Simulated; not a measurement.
# SnAs: response properties

The task, for SnAs: relax to small forces and stress, get the zone-centre modes and compute the elastic constants.

The COD entry's cell or inner coordinates are ideal or old and differ from later refinements, so a difference from it is no clean test against experiment.

Computed with an electronic-structure code (DFT LDA, scalar-relativistic, plane waves, PAW, unless a step's input says otherwise).

1 further run of the same task is left out (set aside as unsound or not needed).

**Experimental background.**

“Electronic Band Structure and Superconducting Properties of SnAs”, 2019, arxiv:1910.07426 quotes, for a bulk crystal of SnAs: lattice constant a 5.72513 ± 0.00004 Å.

The runs below are set against these values where they give the same quantity.

## Step 1: The structure to begin with

It takes space group Fm-3m (No. 225, cubic). The conventional cell has a = 5.669 Å, b = 5.669 Å, c = 5.669 Å, α = 90.00°, β = 90.00°, γ = 90.00°. Sn (site symmetry m-3m) is surrounded by 6 As at 2.83 Å. Around As (site symmetry m-3m) lie 6 Sn at 2.83 Å.

As a file:

```xyz
2
Lattice="0.0000 2.8344 2.8344 2.8344 0.0000 2.8344 2.8344 2.8344 0.0000" Properties=species:S:1:pos:R:3 pbc="T T T"
Sn    0.0000    0.0000    0.0000
As    2.8344    2.8344    2.8344
```

This cell was relaxed beforehand with the same method: volume 22.77 Å³/atom, gap on the mesh none (metal).

## Step 2: Tight relaxation for the response runs, with the smearing for a metal

Response functions are second derivatives at a minimum, so forces and stress are first brought close to zero on the mesh and occupations that the response runs use.

input.yaml reads:

```yaml
crystal:
  lattice:
    - [0.0, 2.8344365182, 2.8344365182]
    - [2.8344365182, 0.0, 2.8344365182]
    - [2.8344365182, 2.8344365182, 0.0]
  atoms:
    - { symbol: Sn, position: [0.0, 0.0, 0.0] }
    - { symbol: As, position: [0.5, 0.5, 0.5] }
basis:
  ecutwfc: 420
kpoints:
  mp_grid: { grid: [12, 12, 12] }
hamiltonian:
  xc: lda
scf:
  occupations: { method: fermi_dirac, width: 0.15 }
output:
  forces: true
  stress: true
  eigenvalues: true
relax:
  adjacent_minimum: "off"
  f_tol: 0.001
  max_steps: 60
  cell: { stress_tol: 0.01 }
```

The run is started by

```console
$ dft run input.yaml --threads 1 --pin off --max-ram 2560MiB --backend cpu --events-out ev --progress --plain --runs-dir out
```

Standard output (excerpt; [...] marks lines left out):

```text
Warning: RAYON_NUM_THREADS=1 ignored (pool sized by the plan → 1); use --threads N
[...]
Pseudopotentials: kind: paw
Pseudopotential: Sn, paw, valence charge 14, recommended cutoff 420 eV (normal), Sn.paw
Pseudopotential: As, paw, valence charge 15, recommended cutoff 420 eV (normal), As.paw
Functional definition: SPW92
[...]
Crystal: 2 atoms, lattice volume = 45.544 Å³
Basis set: ecut = 420 eV, 893 PW (Γ)
Bands: 19, of which v1, the nominal top of the filled ones, is band 15 counted from 1 (14 counted from 0)
Symmetry: 48 space group operations
Space group: Fm-3m (ITA 225), of the structure as read, at distance tolerance 3.6e-5 Å
k-points: 72 of 1728
[...]
SCF iter   1: F=—  HF=-10653.417279 eV  |F-HF|=—  |Δ(HF+E_count)|=         —  Δρ=6.00e-3  dr2=8.21e-3  ethr=1.77e-3  ⟨swp⟩=5.1  Hψ=6371  notcnv=0
[...]
relax step   1: F+E_penalty+E_count = -10653.41214162 eV  Δ(F+E_penalty+E_count) = +0.000e0 eV  max|allowed force component| = 6.031e-30 eV/Å  Δτ_max = 0.0000 Å  P = +0.120 GPa  Ω = 45.544 Å³  (7 SCF iters, dr2 threshold 1.00e-7 eV, accepted)
[...]
relax step   3: F+E_penalty+E_count = -10653.41215023 eV  Δ(F+E_penalty+E_count) = -8.610e-6 eV  max|allowed force component| = 3.936e-30 eV/Å  Δτ_max = 0.0000 Å  P = -0.000 GPa  Ω = 45.615 Å³  energy of the carried Pulay correction = -1.811e-5 eV  (7 SCF iters, accepted)
[...]
relax step   4: F+E_penalty+E_count = -10653.41216572 eV  Δ(F+E_penalty+E_count) = -1.549e-5 eV  max|allowed force component| = 8.809e-30 eV/Å  Δτ_max = 0.0000 Å  P = -0.000 GPa  Ω = 45.615 Å³  stress off target by 3.27e-4 GPa  SCF on the basis re-selected at this cell (its energy is not [...]
SCF converged after 5 iterations
Free energy (F): -10653.412166 eV
[...]
E sigma→0 (E₀):  -10653.389149 eV
Entropy (-TS):   -0.046033 eV (-23.017 meV/atom)
Fermi energy:    11.194253 eV
[...]
--- Forces (eV/Å), atoms counted from 1 ---
  atom   1  Sn     0.00000000    -0.00000000    -0.00000000
  atom   2  As    -0.00000000     0.00000000     0.00000000
[...]
--- Stress (GPa, compression-positive) ---
       -0.000327      -0.000000      -0.000000
       -0.000000      -0.000327      -0.000000
       -0.000000      -0.000000      -0.000327
  P = ⅓ Tr σ = -0.0003 GPa (-0.003 kbar)
--- Band table (eV; the first three rows and the last of 72) ---
  k-point 0: bands = ["-24.4459", "-24.4459", "-24.4384", "-24.4384", "-24.4384", "-10.2717", "-10.2717", "-10.2588", "-10.2588", "-10.2588", "-2.2259", "8.5411", "10.0719", "10.0719", "10.0719", "16.7245", "16.7245", "16.7245", "17.3081"]
[...]
--- Relaxed structure (3 steps of the walk, 2 accepted, 1 SCFs on fresh bases) ---
  F+E_penalty+E_count = -10653.41216572 eV   max|allowed force component| = 8.809e-30 eV/Å   (the final SCF, on the basis selected at the relaxed cell)
  cell:  # Å, volume = 45.6155 Å³
    - [3.948913325494083e-34, 2.835920780585243, 2.835920780585243]
    - [2.835920780585243, -1.019074406579118e-34, 2.835920780585243]
    - [2.835920780585243, 2.835920780585243, -3.184607520559744e-34]
  atoms:
    - { symbol: Sn, position: [-9.655926479780451e-48, 1.2874568639707267e-47, 1.8024396095590177e-47] }
    - { symbol: As, position: [0.5, 0.5, 0.5] }
```

Run time: 16 s. Hardware: 1 thread of Intel Xeon Platinum 8259CL at 2.50GHz (Skylake/Cascade Lake), shared host; peak memory 0.5 GiB.

The steps of the relaxation:

| step | energy from step 1 (eV/cell) | largest force component (eV/Å) | pressure (GPa) | volume (Å³) |
| --- | --- | --- | --- | --- |
| 1 | 0.0000 | 0.0000 | 0.12 | 45.54 |
| 2 | 0.0000 | 0.0000 | -0.12 | 45.69 |
| 3 | 0.0000 | 0.0000 | 0.00 | 45.62 |
| 4 | 0.0000 | 0.0000 | 0.00 | 45.62 |

Step 1 is the start. Step 4 repeats the geometry before it on a plane-wave basis chosen anew for that cell, so its energy need not be comparable with the rows above. Step 2 was tried and not accepted.

Lengths and angles in the start's conventional setting:

|  | before | after | change |
| --- | --- | --- | --- |
| a (Å) | 5.669 | 5.672 | +0.1 % |
| b (Å) | 5.669 | 5.672 | +0.1 % |
| c (Å) | 5.669 | 5.672 | +0.1 % |
| volume (Å³/atom) | 22.77 | 22.81 | +0.2 % |
| shortest distance (Å) | 2.834 | 2.836 | +0.1 % |
| space group (0.01 Å) | Fm-3m | Fm-3m | same |

The run keeps the 48 symmetry operations of the start, so it could not have lowered the symmetry.

## Step 3: Phonons at the zone centre

input.yaml reads:

```yaml
crystal:
  lattice:
    - [0.0, 2.8359207806, 2.8359207806]
    - [2.8359207806, 0.0, 2.8359207806]
    - [2.8359207806, 2.8359207806, 0.0]
  atoms:
    - { symbol: Sn, position: [0.0, 0.0, 0.0] }
    - { symbol: As, position: [0.5, 0.5, 0.5] }
basis:
  ecutwfc: 420
kpoints:
  mp_grid: { grid: [12, 12, 12] }
hamiltonian:
  xc: lda
scf:
  occupations: { method: fermi_dirac, width: 0.15 }
output:
  eigenvalues: true
phonons:
  method: dfpt
  eigenvectors: true
```

The run is started by

```console
$ dft run input.yaml --threads 1 --pin off --max-ram 2560MiB --backend cpu --events-out ev --progress --plain --runs-dir out
```

Standard output:

```text
Warning: RAYON_NUM_THREADS=1 ignored (pool sized by the plan → 1); use --threads N
Engine: dft, x86_64-unknown-linux-gnu
[... 4 set-up lines as earlier in the session ...]
  exchange = slater_x
  correlation = pw_c
Crystal: 2 atoms, lattice volume = 45.615 Å³
Basis set: ecut = 420 eV, 893 PW (Γ), exchange–correlation on 54×54×54 points (8 copies of the dense FFT grid, shifted against one another)
Bands: 19, of which v1, the nominal top of the filled ones, is band 15 counted from 1 (14 counted from 0)
[... 1 set-up line as earlier in the session ...]
k-points: 163 of 1728 (irreducible under 8 space group operations, time reversal used)
Non-local potential: Sn, projectors of the file, l = 0: 2, l = 1: 2, l = 2: 2, l = 3: 2
Non-local potential: As, projectors of the file, l = 0: 2, l = 1: 2, l = 2: 3, l = 3: 1
PAW form: soft (Blöchl's): semilocal exchange-correlation on the pseudo side does not see the compensation charge
PAW frozen core: Sn, regenerated for the run's functional, and the local potential with it (the file was generated under x = pbe(κ = 0.804, μ = 0.2195149727645171), c = pbe(β = 0.06672455060314922))
PAW frozen core: As, regenerated for the run's functional, and the local potential with it (the file was generated under x = pbe(κ = 0.804, μ = 0.2195149727645171), c = pbe(β = 0.06672455060314922))
PAW one-centre angular grid: Sn, 590 points (default); XC on 64 Gauss nodes
PAW one-centre angular grid: As, 590 points (default); XC on 64 Gauss nodes
Initial density: superposition of atomic densities (neutral atoms: chi_scale 0, normalization atom), corrected by the library's trained network
Initial wavefunctions: pseudopotential atomic-orbital guess
Functional: x = slater, c = lda
SCF iter   1: F=—  HF=-10653.417317 eV  |F-HF|=—  |Δ(HF+E_count)|=         —  Δρ=5.99e-3  dr2=8.23e-3  ethr=1.77e-3  ⟨swp⟩=5.2  Hψ=14521  notcnv=0
preconditioner: auto → Kerker (q_TF=auto, 2.530 Å⁻¹)  [metal: Δε(μ)=0.130 eV  Ē_g=18.409 eV  σ=0.150 eV  W_gap=0.20  n_scr=14 (ndim 8)  ℏωp=24.0 eV  f_vac=0.000  D(μ)=0.57/eV (n_scr^D=0)]
SCF iter   2: F=—  HF=-10653.413201 eV  |F-HF|=—  |Δ(HF+E_count)|=   4.12e-3  Δρ=3.42e-3  dr2=2.96e-3  ethr=2.84e-5  ⟨swp⟩=1.4  Hψ=4724  notcnv=0
SCF iter   3: F=—  HF=-10653.412258 eV  |F-HF|=—  |Δ(HF+E_count)|=   9.43e-4  Δρ=6.00e-4  dr2=2.28e-4  ethr=1.02e-5  ⟨swp⟩=2.0  Hψ=3912  notcnv=0
SCF iter   4: F=—  HF=-10653.412180 eV  |F-HF|=—  |Δ(HF+E_count)|=   7.85e-5  Δρ=2.33e-4  dr2=2.74e-5  ethr=7.85e-7  ⟨swp⟩=2.0  Hψ=5453  notcnv=0
SCF iter   5: F=—  HF=-10653.412165 eV  |F-HF|=—  |Δ(HF+E_count)|=   1.47e-5  Δρ=5.45e-5  dr2=1.61e-6  ethr=9.45e-8  ⟨swp⟩=2.0  Hψ=5468  notcnv=0
SCF iter   6: F=—  HF=-10653.412166 eV  |F-HF|=—  |Δ(HF+E_count)|=   1.22e-6  Δρ=3.46e-5  dr2=5.21e-7  ethr=5.54e-9  ⟨swp⟩=2.0  Hψ=5379  notcnv=0
SCF iter   7: F=—  HF=-10653.412166 eV  |F-HF|=—  |Δ(HF+E_count)|=   3.18e-7  Δρ=6.04e-6  dr2=1.92e-8  ethr=1.80e-9  ⟨swp⟩=2.0  Hψ=5473  notcnv=0
SCF iter   8: F=—  HF=-10653.412166 eV  |F-HF|=—  |Δ(HF+E_count)|=   3.62e-9  Δρ=1.43e-6  dr2=1.19e-9  ethr=6.62e-11  ⟨swp⟩=2.1  Hψ=4687  notcnv=0
SCF iter   9: F=—  HF=-10653.412166 eV  |F-HF|=—  |Δ(HF+E_count)|=  1.36e-10  Δρ=2.30e-7  dr2=2.41e-11  ethr=4.12e-12  ⟨swp⟩=2.0  Hψ=5463  notcnv=0
SCF iter  10: F=-10653.412166 eV  HF=-10653.412166 eV  |F-HF|=3.64e-12  |Δ(HF+E_count)|=  1.27e-11  Δρ=3.07e-8  dr2=3.02e-13  ethr=1.00e-12  ⟨swp⟩=5.1  Hψ=11770  notcnv=0
SCF 1 converged in 10 iterations: F = -10653.412166 eV  dr2 = 3.02e-13
DFPT response loops at Γ: preconditioner auto → Kerker (q_TF=auto, 2.530 Å⁻¹) (partly filled bands, converged f_vac=0.000); β = 1.00, the filter's whole step (`scf.mixing.beta` (0.50) is not read by the response loops under this deck's `scf.mixing.preconditioner`; to damp them name `kerker` or `kerker_dos`, under which they read `scf.mixing.beta`, and type it under 1.00, their step now; both keys bind the ground state too); Broyden in place of MSR1
SCF converged after 10 iterations
Free energy (F): -10653.412166 eV
Harris-Foulkes:  -10653.412166 eV  (|F-HF|=3.64e-12)
Internal energy: -10653.366133 eV  (E = F + TS)
E sigma→0 (E₀):  -10653.389149 eV
Entropy (-TS):   -0.046033 eV (-23.017 meV/atom)
Fermi energy:    11.194253 eV
--- Per-component energies (eV) ---
  E_band       = -295.837220
  E_kinetic    = 292.704233
  E_local      = -2445.504934  (includes V_loc(G=0)·N_el)
  E_nonlocal   = -693.282188
  E_hartree    = 1428.789153
  E_xc         = -458.974545
  E_vxc        = -179.458307  (∫ρ·V_xc dr)
  E_paw        = -5748.384457  (= ΣΔE_a)
  E_vpaw       = -127.874345  (= ΣTr[D̂ρ^β])
  E_aug_tail   = 0.000007  (compensation charges beyond the density's cutoff)
  E_ewald      = -3031.213530
  E_core_change = 2.500128  (= ΣΔE_core)
  E_smearing   = -0.046033  (= −TS)
  E_closure    = 0.000000  (closes the sum)
  Σ components = -10653.412166   (vs F -10653.412166, Δ=0.00e0)
--- Band table (eV; the first three rows and the last of 163) ---
  k-point 0: bands = ["-24.4459", "-24.4459", "-24.4384", "-24.4384", "-24.4384", "-10.2717", "-10.2717", "-10.2588", "-10.2588", "-10.2588", "-2.2259", "8.5411", "10.0719", "10.0719", "10.0719", "16.7245", "16.7245", "16.7245", "17.3081"]
  k-point 1: bands = ["-24.4459", "-24.4459", "-24.4383", "-24.4383", "-24.4383", "-10.2726", "-10.2726", "-10.2585", "-10.2574", "-10.2574", "-2.1404", "7.7845", "10.0816", "10.0816", "10.6620", "16.1708", "16.1794", "16.1794", "17.3091"]
  k-point 2: bands = ["-24.4458", "-24.4458", "-24.4383", "-24.4381", "-24.4381", "-10.2756", "-10.2756", "-10.2579", "-10.2533", "-10.2533", "-1.8866", "6.5148", "10.1193", "10.1193", "11.4103", "15.1894", "15.1894", "15.3520", "17.3481"]
  k-point 162: bands = ["-24.4461", "-24.4451", "-24.4377", "-24.4377", "-24.4366", "-10.3123", "-10.2722", "-10.2486", "-10.2486", "-10.2221", "0.7296", "3.9751", "6.2385", "6.2385", "12.1365", "13.3756", "17.2394", "17.2394", "20.1757"]
--- Phonons (Γ-DFPT): 2 representative perturbations + reference, on 163 of 1728 k-points (Σ response iterations 5) ---
  k mesh reduced under 8 symmetry operations, with k and −k counted as one. Each operation leaves every solved perturbation unchanged. A smaller set is not used because it would not reduce the number of displacements times k-points to solve
  ASR residual: 1.115e-4 → 0.000e0 eV/Å²; symmetrization residual: 3.380e-6 eV/Å²
  ASR residual per site (eV/Å²): 1.12e-4 7.33e-5
  Γ frequencies (cm⁻¹): 0.00 0.00 0.00 95.36 95.36 95.36
  non-analytic LO–TO correction: not included (Born effective charges unavailable; polar crystals: no LO–TO splitting at Γ)
```

Wall time 40 s (1 thread of Intel Xeon Platinum 8259CL at 2.50GHz (Skylake/Cascade Lake), shared host); peak memory 0.84 GiB.

Optical levels at the zone centre, without the three acoustic modes (i: imaginary):

```tsv
cm⁻¹	THz	modes
95	2.86	3
```

Displacements in the lowest optical mode (95 cm⁻¹), eigenvector over the root of the mass, scaled so that the longest move is 1. It is one member of a degenerate level, so its direction within the level is arbitrary.

```tsv
atom	x	y	z
Sn1	0.00	0.00	-0.63
As2	0.00	0.00	1.00
```

(Part 1 of 2 ends here.)
